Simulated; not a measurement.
# Nb2C: a trial structure relaxed, part 2 of 3

Aim: relax Nb2C from this start, structure listed in a database for this formula (Pnma, No. 62), and see where it ends.

DFT PBE, scalar-relativistic, plane waves, PAW.

## 3. Relaxing cell and atoms

Input file input.yaml:

```yaml
crystal:
  lattice:
    - [11.03561018, 0.0, 0.0]
    - [0.0, 3.10629662, 0.0]
    - [0.0, 0.0, 4.9922501]
  atoms:
    - { symbol: Nb, position: [0.29697368, 0.75, 0.73353342] }
    - { symbol: Nb, position: [0.70302632, 0.25, 0.26646658] }
    - { symbol: Nb, position: [0.5462847, 0.25, 0.75361555] }
    - { symbol: Nb, position: [0.79697368, 0.75, 0.76646658] }
    - { symbol: Nb, position: [0.0462847, 0.25, 0.74638445] }
    - { symbol: Nb, position: [0.4537153, 0.75, 0.24638445] }
    - { symbol: Nb, position: [0.9537153, 0.75, 0.25361555] }
    - { symbol: Nb, position: [0.20302632, 0.25, 0.23353342] }
    - { symbol: C, position: [0.37553962, 0.25, 0.98958535] }
    - { symbol: C, position: [0.62446038, 0.75, 0.01041465] }
    - { symbol: C, position: [0.87553962, 0.25, 0.51041465] }
    - { symbol: C, position: [0.12446038, 0.75, 0.48958535] }
basis:
  ecutwfc: 420
kpoints:
  mp_grid: { grid: [4, 12, 8] }
hamiltonian:
  xc: pbe
scf:
  occupations: { method: gaussian, width: 0.1 }
output:
  forces: true
  stress: true
  eigenvalues: true
relax:
  adjacent_minimum: "off"
  f_tol: 0.01
  max_steps: 80
  cell: { stress_tol: 0.05 }
```

Started as:

```sh
> dft run input.yaml --threads 1 --pin off --max-ram 2560MiB --backend cpu --events-out ev --progress --plain --runs-dir out
```

What it wrote:

```text
Warning: RAYON_NUM_THREADS=1 ignored (pool sized by the plan → 1); use --threads N
Engine: dft, x86_64-unknown-linux-gnu
Pseudopotentials: kind: paw
Pseudopotential: Nb, paw, valence charge 13, recommended cutoff 420 eV (normal), Nb.paw
Pseudopotential: C, paw, valence charge 4, recommended cutoff 420 eV (normal), C.paw
Functional definition: PBE
  parameter kappa = 0.804
  parameter beta = 0.06672455060314922
  exchange = pbe_x(kappa = kappa, mu = beta*pi^2/3)
  correlation = pbe_c(beta = beta)
Crystal: 12 atoms, lattice volume = 171.134 Å³
Basis set: ecut = 420 eV, 3343 PW (Γ), exchange–correlation on 150×48×72 points (8 copies of the dense FFT grid, shifted against one another)
Bands: 72, of which v1, the nominal top of the filled ones, is band 60 counted from 1 (59 counted from 0)
Symmetry: 8 space group operations
Space group: Pnma (ITA 62), of the structure as read, at distance tolerance 5.6e-5 Å
k-points: 105 of 384
Non-local potential: Nb, projectors of the file, l = 0: 3, l = 1: 2, l = 2: 2, l = 3: 1
Non-local potential: C, projectors of the file, l = 0: 2, l = 1: 2, l = 2: 1
PAW form: soft (Blöchl's): semilocal exchange-correlation on the pseudo side does not see the compensation charge
PAW one-centre angular grid: Nb, 590 points (default); XC on 64 Gauss nodes
PAW one-centre angular grid: C, 110 points (default); XC on 64 Gauss nodes
Initial density: superposition of atomic densities (neutral atoms: chi_scale 0, normalization atom), corrected by the library's trained network
Initial wavefunctions: pseudopotential atomic-orbital guess
Functional: x = pbe(κ = 0.804, μ = 0.2195149727645171), c = pbe(β = 0.06672455060314922)
SCF iter   1: F=—  HF=-37428.262779 eV  |F-HF|=—  |Δ(HF+E_count)|=         —  Δρ=7.14e-3  dr2=7.92e-2  ethr=1.77e-3  ⟨swp⟩=4.8  Hψ=28273  notcnv=0
preconditioner: auto → Kerker (q_TF=auto, 2.572 Å⁻¹)  [metal: Δε(μ)=0.011 eV  Ē_g=5.716 eV  σ=0.100 eV  W_gap=0.06  n_scr=46 (ndim 8)  ℏωp=21.2 eV  f_vac=0.000  D(μ)=2.71/eV (n_scr^D=10)]
SCF iter   2: F=—  HF=-37428.246733 eV  |F-HF|=—  |Δ(HF+E_count)|=   1.60e-2  Δρ=3.70e-3  dr2=2.09e-2  ethr=6.60e-5  ⟨swp⟩=2.2  Hψ=10111  notcnv=0  defer=1
SCF iter   3: F=—  HF=-37428.243235 eV  |F-HF|=—  |Δ(HF+E_count)|=   3.50e-3  Δρ=1.34e-3  dr2=3.59e-3  ethr=1.74e-5  ⟨swp⟩=2.0  Hψ=8125  notcnv=0  defer=1
SCF iter   4: F=—  HF=-37428.242519 eV  |F-HF|=—  |Δ(HF+E_count)|=   7.16e-4  Δρ=3.13e-4  dr2=3.24e-4  ethr=2.99e-6  ⟨swp⟩=2.0  Hψ=9418  notcnv=0  defer=1
SCF iter   5: F=—  HF=-37428.242476 eV  |F-HF|=—  |Δ(HF+E_count)|=   4.32e-5  Δρ=1.07e-4  dr2=2.18e-5  ethr=2.70e-7  ⟨swp⟩=2.0  Hψ=9574  notcnv=0  defer=1
SCF iter   6: F=—  HF=-37428.242465 eV  |F-HF|=—  |Δ(HF+E_count)|=   1.06e-5  Δρ=2.33e-5  dr2=1.01e-6  ethr=1.82e-8  ⟨swp⟩=2.0  Hψ=9850  notcnv=0  defer=1
SCF iter   7: F=-37428.242465 eV  HF=-37428.242465 eV  |F-HF|=1.88e-8  |Δ(HF+E_count)|=   1.09e-7  Δρ=4.39e-6  dr2=4.26e-8  ethr=8.33e-11  ⟨swp⟩=8.1  Hψ=31694  notcnv=0
SCF 1 converged in 7 iterations: F = -37428.242465 eV  dr2 = 4.26e-8
relax step   1: F+E_penalty+E_count = -37428.24246509 eV  Δ(F+E_penalty+E_count) = +0.000e0 eV  max|allowed force component| = 2.586e-1 eV/Å  Δτ_max = 0.0000 Å  P = -2.551 GPa  Ω = 171.134 Å³  (7 SCF iters, dr2 threshold 1.00e-7 eV, accepted)
Crystal: 12 atoms, lattice volume = 168.365 Å³
Basis set: ecut = 420 eV, 3287 PW (Γ), exchange–correlation on 150×48×72 points (8 copies of the dense FFT grid, shifted against one another)
Initial density: handed on by an earlier stage of this run
Initial wavefunctions: those handed on with the density
iter 1 solved again at ethr=4.62e-5 eV; its pass at ethr=3.10e-3 eV (dr2=5.54e-2 eV) is discarded
SCF iter   1: F=—  HF=-37428.268877 eV  |F-HF|=—  |Δ(HF+E_count)|=         —  Δρ=5.22e-3  dr2=5.72e-2  ethr=4.62e-5  ⟨swp⟩=1.0  Hψ=33687  notcnv=0
preconditioner: auto → Kerker (q_TF=auto, 2.579 Å⁻¹)  [metal: Δε(μ)=0.001 eV  Ē_g=5.798 eV  σ=0.100 eV  W_gap=0.01  n_scr=46 (ndim 8)  ℏωp=21.4 eV  f_vac=0.000  D(μ)=3.10/eV (n_scr^D=16)]
SCF iter   2: F=—  HF=-37428.258224 eV  |F-HF|=—  |Δ(HF+E_count)|=   1.07e-2  Δρ=2.24e-3  dr2=7.84e-3  ethr=4.62e-5  ⟨swp⟩=2.0  Hψ=9527  notcnv=0
SCF iter   3: F=—  HF=-37428.256823 eV  |F-HF|=—  |Δ(HF+E_count)|=   1.40e-3  Δρ=8.59e-4  dr2=1.11e-3  ethr=6.54e-6  ⟨swp⟩=2.0  Hψ=8874  notcnv=0
SCF iter   4: F=—  HF=-37428.256622 eV  |F-HF|=—  |Δ(HF+E_count)|=   2.01e-4  Δρ=1.19e-4  dr2=3.01e-5  ethr=9.23e-7  ⟨swp⟩=3.0  Hψ=13015  notcnv=0
SCF iter   5: F=—  HF=-37428.256622 eV  |F-HF|=—  |Δ(HF+E_count)|=   3.86e-7  Δρ=5.69e-5  dr2=1.60e-5  ethr=2.50e-8  ⟨swp⟩=2.0  Hψ=10089  notcnv=0
SCF iter   6: F=-37428.256620 eV  HF=-37428.256620 eV  |F-HF|=9.75e-8  |Δ(HF+E_count)|=   1.46e-6  Δρ=1.29e-5  dr2=2.88e-7  ethr=1.00e-9  ⟨swp⟩=5.0  Hψ=28350  notcnv=0
SCF 2 converged in 6 iterations: F = -37428.256620 eV  dr2 = 2.88e-7
relax step   2: F+E_penalty+E_count = -37428.25661998 eV  Δ(F+E_penalty+E_count) = -1.415e-2 eV  max|allowed force component| = 8.836e-2 eV/Å  Δτ_max = 0.0257 Å  P = +1.873 GPa  Ω = 168.365 Å³  energy of the carried Pulay correction = +2.402e-3 eV  (6 SCF iters, dr2 threshold 1.20e-6 eV, accepted)
Crystal: 12 atoms, lattice volume = 169.684 Å³
Basis set: ecut = 420 eV, 3315 PW (Γ), exchange–correlation on 150×48×72 points (8 copies of the dense FFT grid, shifted against one another)
iter 1 solved again at ethr=4.79e-6 eV; its pass at ethr=3.10e-3 eV (dr2=5.74e-3 eV) is discarded
SCF iter   1: F=—  HF=-37428.266656 eV  |F-HF|=—  |Δ(HF+E_count)|=         —  Δρ=1.69e-3  dr2=5.91e-3  ethr=4.79e-6  ⟨swp⟩=2.1  Hψ=39017  notcnv=0
preconditioner: auto → Kerker (q_TF=auto, 2.575 Å⁻¹)  [metal: Δε(μ)=0.005 eV  Ē_g=5.734 eV  σ=0.100 eV  W_gap=0.03  n_scr=46 (ndim 8)  ℏωp=21.3 eV  f_vac=0.000  D(μ)=3.13/eV (n_scr^D=16)]
SCF iter   2: F=—  HF=-37428.265613 eV  |F-HF|=—  |Δ(HF+E_count)|=   1.04e-3  Δρ=7.41e-4  dr2=7.84e-4  ethr=4.79e-6  ⟨swp⟩=2.0  Hψ=9729  notcnv=0
SCF iter   3: F=—  HF=-37428.265495 eV  |F-HF|=—  |Δ(HF+E_count)|=   1.19e-4  Δρ=2.82e-4  dr2=1.30e-4  ethr=6.53e-7  ⟨swp⟩=2.0  Hψ=9042  notcnv=0
SCF iter   4: F=—  HF=-37428.265479 eV  |F-HF|=—  |Δ(HF+E_count)|=   1.60e-5  Δρ=6.66e-5  dr2=1.39e-5  ethr=1.08e-7  ⟨swp⟩=2.8  Hψ=12013  notcnv=0
SCF iter   5: F=—  HF=-37428.265477 eV  |F-HF|=—  |Δ(HF+E_count)|=   1.74e-6  Δρ=2.28e-5  dr2=1.55e-6  ethr=1.16e-8  ⟨swp⟩=2.0  Hψ=9882  notcnv=0
SCF iter   6: F=-37428.265477 eV  HF=-37428.265477 eV  |F-HF|=6.47e-8  |Δ(HF+E_count)|=   1.72e-7  Δρ=5.27e-6  dr2=9.55e-8  ethr=1.00e-9  ⟨swp⟩=5.8  Hψ=23882  notcnv=0
SCF 3 converged in 6 iterations: F = -37428.265477 eV  dr2 = 9.55e-8
relax step   3: F+E_penalty+E_count = -37428.26547658 eV  Δ(F+E_penalty+E_count) = -8.857e-3 eV  max|allowed force component| = 8.370e-2 eV/Å  Δτ_max = 0.0064 Å  P = +0.005 GPa  Ω = 169.684 Å³  energy of the carried Pulay correction = +1.253e-3 eV  (6 SCF iters, dr2 threshold 1.20e-6 eV, accepted)
Crystal: 12 atoms, lattice volume = 169.560 Å³
Basis set: ecut = 420 eV, 3311 PW (Γ), exchange–correlation on 150×48×72 points (8 copies of the dense FFT grid, shifted against one another)
iter 1 solved again at ethr=5.98e-7 eV; its pass at ethr=3.10e-3 eV (dr2=7.18e-4 eV) is discarded
SCF iter   1: F=—  HF=-37428.267167 eV  |F-HF|=—  |Δ(HF+E_count)|=         —  Δρ=6.14e-4  dr2=6.93e-4  ethr=5.98e-7  ⟨swp⟩=2.4  Hψ=32790  notcnv=0
preconditioner: auto → Kerker (q_TF=auto, 2.576 Å⁻¹)  [metal: Δε(μ)=0.028 eV  Ē_g=5.738 eV  σ=0.100 eV  W_gap=0.15  n_scr=46 (ndim 8)  ℏωp=21.3 eV  f_vac=0.000  D(μ)=3.04/eV (n_scr^D=16)]
SCF iter   2: F=—  HF=-37428.267077 eV  |F-HF|=—  |Δ(HF+E_count)|=   8.93e-5  Δρ=3.36e-4  dr2=1.64e-4  ethr=5.77e-7  ⟨swp⟩=2.0  Hψ=8470  notcnv=0
SCF iter   3: F=—  HF=-37428.267045 eV  |F-HF|=—  |Δ(HF+E_count)|=   3.23e-5  Δρ=1.14e-4  dr2=4.49e-5  ethr=1.37e-7  ⟨swp⟩=2.0  Hψ=10388  notcnv=0
SCF iter   4: F=—  HF=-37428.267038 eV  |F-HF|=—  |Δ(HF+E_count)|=   6.99e-6  Δρ=2.68e-5  dr2=1.95e-6  ethr=3.74e-8  ⟨swp⟩=2.0  Hψ=9954  notcnv=0
SCF iter   5: F=-37428.267037 eV  HF=-37428.267038 eV  |F-HF|=2.74e-7  |Δ(HF+E_count)|=   4.80e-7  Δρ=1.13e-5  dr2=3.66e-7  ethr=4.80e-10  ⟨swp⟩=5.9  Hψ=27544  notcnv=0
SCF 4 converged in 5 iterations: F = -37428.267037 eV  dr2 = 3.66e-7
relax step   4: F+E_penalty+E_count = -37428.26703743 eV  Δ(F+E_penalty+E_count) = -1.561e-3 eV  max|allowed force component| = 2.704e-2 eV/Å  Δτ_max = 0.0037 Å  P = -0.003 GPa  Ω = 169.560 Å³  energy of the carried Pulay correction = +1.360e-3 eV  (5 SCF iters, dr2 threshold 5.76e-7 eV, accepted)
Crystal: 12 atoms, lattice volume = 169.563 Å³
iter 1 solved again at ethr=3.41e-8 eV; its pass at ethr=3.10e-3 eV (dr2=4.09e-5 eV) is discarded
SCF iter   1: F=—  HF=-37428.267165 eV  |F-HF|=—  |Δ(HF+E_count)|=         —  Δρ=1.75e-4  dr2=4.40e-5  ethr=3.41e-8  ⟨swp⟩=2.2  Hψ=29257  notcnv=0
preconditioner: auto → Kerker (q_TF=auto, 2.576 Å⁻¹)  [metal: Δε(μ)=0.029 eV  Ē_g=5.740 eV  σ=0.100 eV  W_gap=0.16  n_scr=46 (ndim 8)  ℏωp=21.3 eV  f_vac=0.000  D(μ)=3.06/eV (n_scr^D=16)]
SCF iter   2: F=—  HF=-37428.267153 eV  |F-HF|=—  |Δ(HF+E_count)|=   1.22e-5  Δρ=9.97e-5  dr2=1.46e-5  ethr=3.41e-8  ⟨swp⟩=1.8  Hψ=7815  notcnv=0
SCF iter   3: F=—  HF=-37428.267149 eV  |F-HF|=—  |Δ(HF+E_count)|=   4.20e-6  Δρ=1.75e-5  dr2=1.01e-6  ethr=1.22e-8  ⟨swp⟩=2.0  Hψ=10408  notcnv=0
SCF iter   4: F=—  HF=-37428.267149 eV  |F-HF|=—  |Δ(HF+E_count)|=   1.07e-7  Δρ=6.67e-6  dr2=6.25e-8  ethr=8.43e-10  ⟨swp⟩=2.0  Hψ=9535  notcnv=0
SCF iter   5: F=-37428.267149 eV  HF=-37428.267149 eV  |F-HF|=2.03e-9  |Δ(HF+E_count)|=   2.44e-9  Δρ=1.26e-6  dr2=3.41e-9  ethr=3.81e-11  ⟨swp⟩=4.3  Hψ=23038  notcnv=0
SCF 5 converged in 5 iterations: F = -37428.267149 eV  dr2 = 3.41e-9
relax step   5: F+E_penalty+E_count = -37428.26714859 eV  Δ(F+E_penalty+E_count) = -1.112e-4 eV  max|allowed force component| = 3.957e-3 eV/Å  Δτ_max = 0.0014 Å  P = -0.002 GPa  Ω = 169.563 Å³  energy of the carried Pulay correction = +1.357e-3 eV  (5 SCF iters, dr2 threshold 4.57e-8 eV, accepted)
Initial wavefunctions: pseudopotential atomic-orbital guess (no wavefunctions were taken with the density)
iter 1 solved again at ethr=3.45e-8 eV; its pass at ethr=3.10e-3 eV (dr2=4.14e-5 eV) is discarded
SCF iter   1: F=—  HF=-37428.265805 eV  |F-HF|=—  |Δ(HF+E_count)|=         —  Δρ=3.14e-5  dr2=3.01e-7  ethr=3.45e-8  ⟨swp⟩=3.4  Hψ=48688  notcnv=0
SCF iter   2: F=—  HF=-37428.265801 eV  |F-HF|=—  |Δ(HF+E_count)|=   3.02e-6  Δρ=1.66e-5  dr2=6.12e-8  ethr=2.50e-10  ⟨swp⟩=2.0  Hψ=12739  notcnv=0
SCF iter   3: F=—  HF=-37428.265802 eV  |F-HF|=—  |Δ(HF+E_count)|=   1.18e-7  Δρ=2.84e-6  dr2=1.91e-9  ethr=5.10e-11  ⟨swp⟩=2.8  Hψ=14263  notcnv=0
SCF iter   4: F=-37428.265802 eV  HF=-37428.265802 eV  |F-HF|=1.46e-11  |Δ(HF+E_count)|=   3.79e-9  Δρ=2.34e-7  dr2=6.14e-11  ethr=1.00e-12  ⟨swp⟩=4.0  Hψ=30355  notcnv=0
SCF 6 converged in 4 iterations: F = -37428.265802 eV  dr2 = 6.14e-11
relax step   6: F+E_penalty+E_count = -37428.26580161 eV  Δ(F+E_penalty+E_count) = +1.347e-3 eV  max|allowed force component| = 3.894e-3 eV/Å  Δτ_max = 0.0000 Å  P = -0.010 GPa  Ω = 169.563 Å³  stress off target by 2.49e-2 GPa  SCF on the basis re-selected at this cell (its energy is not comparable with the rows above)  (4 SCF iters)
basis re-selected at this cell: Δ(F+E_penalty+E_count) = +1.347e-3 eV, ΔP = -0.007 GPa vs the last step (what re-selecting the basis moved, of the pressure what is left beyond the Pulay correction that the steps carried, after the strain that the cell walked since its last selection, with what the two solves' SCF thresholds leave and, on support functions, any second-order correction that the steps lacked; it is no measure of the basis error at this ecutwfc). This SCF's stress stands 2.49e-2 GPa from its target on what of the cell is left free (relax.cell.stress_tol is 5.00e-2 GPa) and its largest allowed force component is 3.89e-3 eV/Å (relax.f_tol is 1.00e-2 eV/Å): within both
SCF converged after 4 iterations
Free energy (F): -37428.265802 eV
Harris-Foulkes:  -37428.265802 eV  (|F-HF|=1.46e-11)
Internal energy: -37428.250487 eV  (E = F + TS)
E sigma→0 (E₀):  -37428.258144 eV
Entropy (-TS):   -0.015315 eV (-1.276 meV/atom)
Fermi energy:    16.910515 eV
--- Per-component energies (eV) ---
  E_band       = -538.508567
  E_kinetic    = 3507.723164
  E_local      = -6028.629715  (includes V_loc(G=0)·N_el)
  E_nonlocal   = 1049.388768
  E_hartree    = 1879.369379
  E_xc         = -1600.959269
  E_vxc        = -1947.721707  (∫ρ·V_xc dr)
  E_paw        = -24977.216338  (= ΣΔE_a)
  E_vpaw       = -878.007746  (= ΣTr[D̂ρ^β])
  E_aug_tail   = 0.000071  (compensation charges beyond the density's cutoff)
  E_ewald      = -11257.926547
  E_smearing   = -0.015315  (= −TS)
  E_closure    = 0.000000  (closes the sum)
  Σ components = -37428.265802   (vs F -37428.265802, Δ=0.00e0)
--- Forces (eV/Å), atoms counted from 1 ---
  atom   1  Nb     0.00122276     0.00000000     0.00024857
  atom   2  Nb    -0.00122276     0.00000000    -0.00024857
  atom   3  Nb    -0.00230107     0.00000000     0.00124802
  atom   4  Nb     0.00122276     0.00000000    -0.00024857
  atom   5  Nb    -0.00230107     0.00000000    -0.00124802
  atom   6  Nb     0.00230107     0.00000000    -0.00124802
  atom   7  Nb     0.00230107     0.00000000     0.00124802
  atom   8  Nb    -0.00122276     0.00000000     0.00024857
  atom   9  C      0.00389394     0.00000000    -0.00232108
  atom  10  C     -0.00389394     0.00000000     0.00232108
  atom  11  C      0.00389394     0.00000000     0.00232108
  atom  12  C     -0.00389394     0.00000000    -0.00232108
  max |Σ_I F_I| component: 1.73e-18 eV/Å
--- Stress (GPa, compression-positive) ---
       -0.024925       0.000000       0.000000
        0.000000       0.006785       0.000000
        0.000000       0.000000      -0.010939
  P = ⅓ Tr σ = -0.0097 GPa (-0.097 kbar)
--- Band table (eV; the first three rows and the last of 105) ---
  k-point 0: bands = ["-37.9023", "-37.8787", "-37.8041", "-37.7881", "-37.7466", "-37.7350", "-37.6785", "-37.6751", "-14.4423", "-14.3532", "-14.2942", "-14.1362", "-14.1121", "-14.0139", "-14.0137", "-13.9403", "-13.8545", "-13.7896", "-13.7895", "-13.7478", "-13.7369", "-13.7243", "-13.6490", "-13.6418", "-13.6341", "-13.6107", "-13.5931", "-13.5519", "-13.5442", "-13.4903", "-13.4735", "-13.4447", "5.2187", "5.7666", "6.2622", "6.7338", "11.2224", "11.5669", "11.9594", "12.0255", "12.4074", "12.6954", "13.2153", "13.2334", "13.2793", "13.5242", "14.0627", "14.0704", "14.1645", "14.2812", "14.5018", "14.9745", "15.4986", "16.0207", "16.2342", "16.4779", "16.7901", "16.8061", "16.8431", "17.3699", "17.4038", "17.4413", "17.6149", "17.9313", "18.0469", "18.1952", "18.4539", "18.6673", "18.7996", "18.8199", "19.2092", "19.4321"]
  k-point 1: bands = ["-37.8977", "-37.8751", "-37.8039", "-37.7916", "-37.7470", "-37.7332", "-37.6814", "-37.6788", "-14.4107", "-14.3607", "-14.2869", "-14.1642", "-14.1520", "-13.9966", "-13.9595", "-13.9203", "-13.8465", "-13.8031", "-13.7835", "-13.7798", "-13.7209", "-13.7181", "-13.6430", "-13.6419", "-13.6384", "-13.6169", "-13.5824", "-13.5586", "-13.5481", "-13.5012", "-13.4795", "-13.4728", "5.2789", "5.7964", "6.2467", "6.6899", "11.2177", "11.4855", "11.9978", "12.0362", "12.4088", "12.6867", "13.2083", "13.2522", "13.3146", "13.4759", "14.1097", "14.1407", "14.1557", "14.4181", "14.4307", "15.0629", "15.5506", "15.6527", "16.2892", "16.5127", "16.7141", "16.7622", "16.8230", "17.0803", "17.3062", "17.4796", "17.8130", "18.1457", "18.2755", "18.2784", "18.5082", "18.6741", "18.6931", "18.7832", "19.2667", "19.6425"]
  k-point 2: bands = ["-37.8846", "-37.8651", "-37.8060", "-37.8021", "-37.7451", "-37.7282", "-37.6895", "-37.6887", "-14.3808", "-14.3171", "-14.2690", "-14.2226", "-14.1809", "-13.9879", "-13.9071", "-13.8671", "-13.8235", "-13.8158", "-13.8102", "-13.7665", "-13.7028", "-13.7006", "-13.6636", "-13.6379", "-13.6366", "-13.6263", "-13.5773", "-13.5747", "-13.5676", "-13.5593", "-13.5035", "-13.4959", "5.4436", "5.8838", "6.1920", "6.5674", "11.2160", "11.4166", "11.8758", "12.0151", "12.4565", "12.7790", "13.1524", "13.3230", "13.3381", "13.4382", "14.0578", "14.2202", "14.3164", "14.3899", "14.7777", "15.2651", "15.3150", "15.6104", "16.0520", "16.3982", "16.4763", "16.5663", "16.7201", "16.9490", "17.2456", "17.4942", "18.1281", "18.2713", "18.3943", "18.6003", "18.6158", "18.6819", "18.7817", "19.1767", "19.2331", "19.5286"]
  k-point 104: bands = ["-37.7880", "-37.7880", "-37.7880", "-37.7880", "-37.6777", "-37.6777", "-37.6777", "-37.6777", "-14.3650", "-14.3650", "-14.3650", "-14.3650", "-14.2940", "-14.2940", "-14.2940", "-14.2940", "-13.8872", "-13.8872", "-13.8872", "-13.8872", "-13.8278", "-13.8278", "-13.8278", "-13.8278", "-13.6794", "-13.6794", "-13.6794", "-13.6794", "-13.5777", "-13.5777", "-13.5777", "-13.5777", "6.3871", "6.3871", "6.3871", "6.3871", "11.6839", "11.6839", "11.6839", "11.6839", "12.8794", "12.8794", "12.8794", "12.8794", "13.5225", "13.5225", "13.5225", "13.5225", "15.2431", "15.2431", "15.2431", "15.2431", "15.7120", "15.7120", "15.7120", "15.7120", "16.6422", "16.6422", "16.6422", "16.6422", "17.8837", "17.8837", "17.8837", "17.8837", "18.4986", "18.4986", "18.4986", "18.4986", "20.4541", "20.4541", "20.4541", "20.4541"]
--- Relaxed structure (5 steps of the walk, 5 accepted, 1 SCFs on fresh bases) ---
  F+E_penalty+E_count = -37428.26580161 eV   max|allowed force component| = 3.894e-3 eV/Å   (the final SCF, on the basis selected at the relaxed cell)
  cell:  # Å, volume = 169.5631 Å³
    - [10.964845773010662, 0.0, 0.0]
    - [0.0, 3.099946440271404, 0.0]
    - [0.0, 0.0, 4.988554683893469]
  atoms:
    - { symbol: Nb, position: [0.29612726544597684, 0.75, 0.7369001208578831] }
    - { symbol: Nb, position: [0.7038727345540232, 0.25, 0.26309987914211674] }
    - { symbol: Nb, position: [0.5451845200760015, 0.25, 0.7546200899247325] }
    - { symbol: Nb, position: [0.796127265445977, 0.75, 0.7630998791421169] }
    - { symbol: Nb, position: [0.04518452007600154, 0.25, 0.7453799100752675] }
    - { symbol: Nb, position: [0.45481547992399846, 0.75, 0.2453799100752675] }
    - { symbol: Nb, position: [0.9548154799239987, 0.75, 0.25462008992473256] }
    - { symbol: Nb, position: [0.2038727345540232, 0.25, 0.23690012085788326] }
    - { symbol: C, position: [0.3751694513734578, 0.25, 0.9917271326254485] }
    - { symbol: C, position: [0.6248305486265422, 0.75, 0.0082728673745516] }
    - { symbol: C, position: [0.8751694513734579, 0.25, 0.5082728673745516] }
    - { symbol: C, position: [0.12483054862654211, 0.75, 0.4917271326254483] }
```

Wall time 7.2 min (1 thread of AMD EPYC 7R43 (Zen 3), shared host); peak memory 1.1 GiB.

Relaxation path:

| step | E - E(step 1) (eV/cell) | largest force component (eV/Å) | pressure (GPa) | volume (Å³) |
| --- | --- | --- | --- | --- |
| 1 | 0.0000 | 0.2586 | -2.55 | 171.13 |
| 2 | -0.0142 | 0.0884 | 1.87 | 168.36 |
| 3 | -0.0230 | 0.0837 | 0.00 | 169.68 |
| 4 | -0.0246 | 0.0270 | 0.00 | 169.56 |
| 5 | -0.0247 | 0.0040 | 0.00 | 169.56 |
| 6 | -0.0233 | 0.0039 | -0.01 | 169.56 |

Step 1 is the start. Step 6 repeats the geometry before it on a plane-wave basis chosen anew for that cell, so its energy need not be comparable with the rows above.

|  | before | after | change |
| --- | --- | --- | --- |
| a (Å) | 11.036 | 10.965 | -0.6 % |
| b (Å) | 3.106 | 3.100 | -0.2 % |
| c (Å) | 4.992 | 4.989 | -0.1 % |
| volume (Å³/atom) | 14.26 | 14.13 | -0.9 % |
| shortest distance (Å) | 2.190 | 2.183 | -0.3 % |
| space group (0.01 Å) | Pnma | Pnma | same |

Forces and stress were held to the start's 8 operations: a distortion of lower symmetry was not tested.

(Continued in part 3 of 3.)
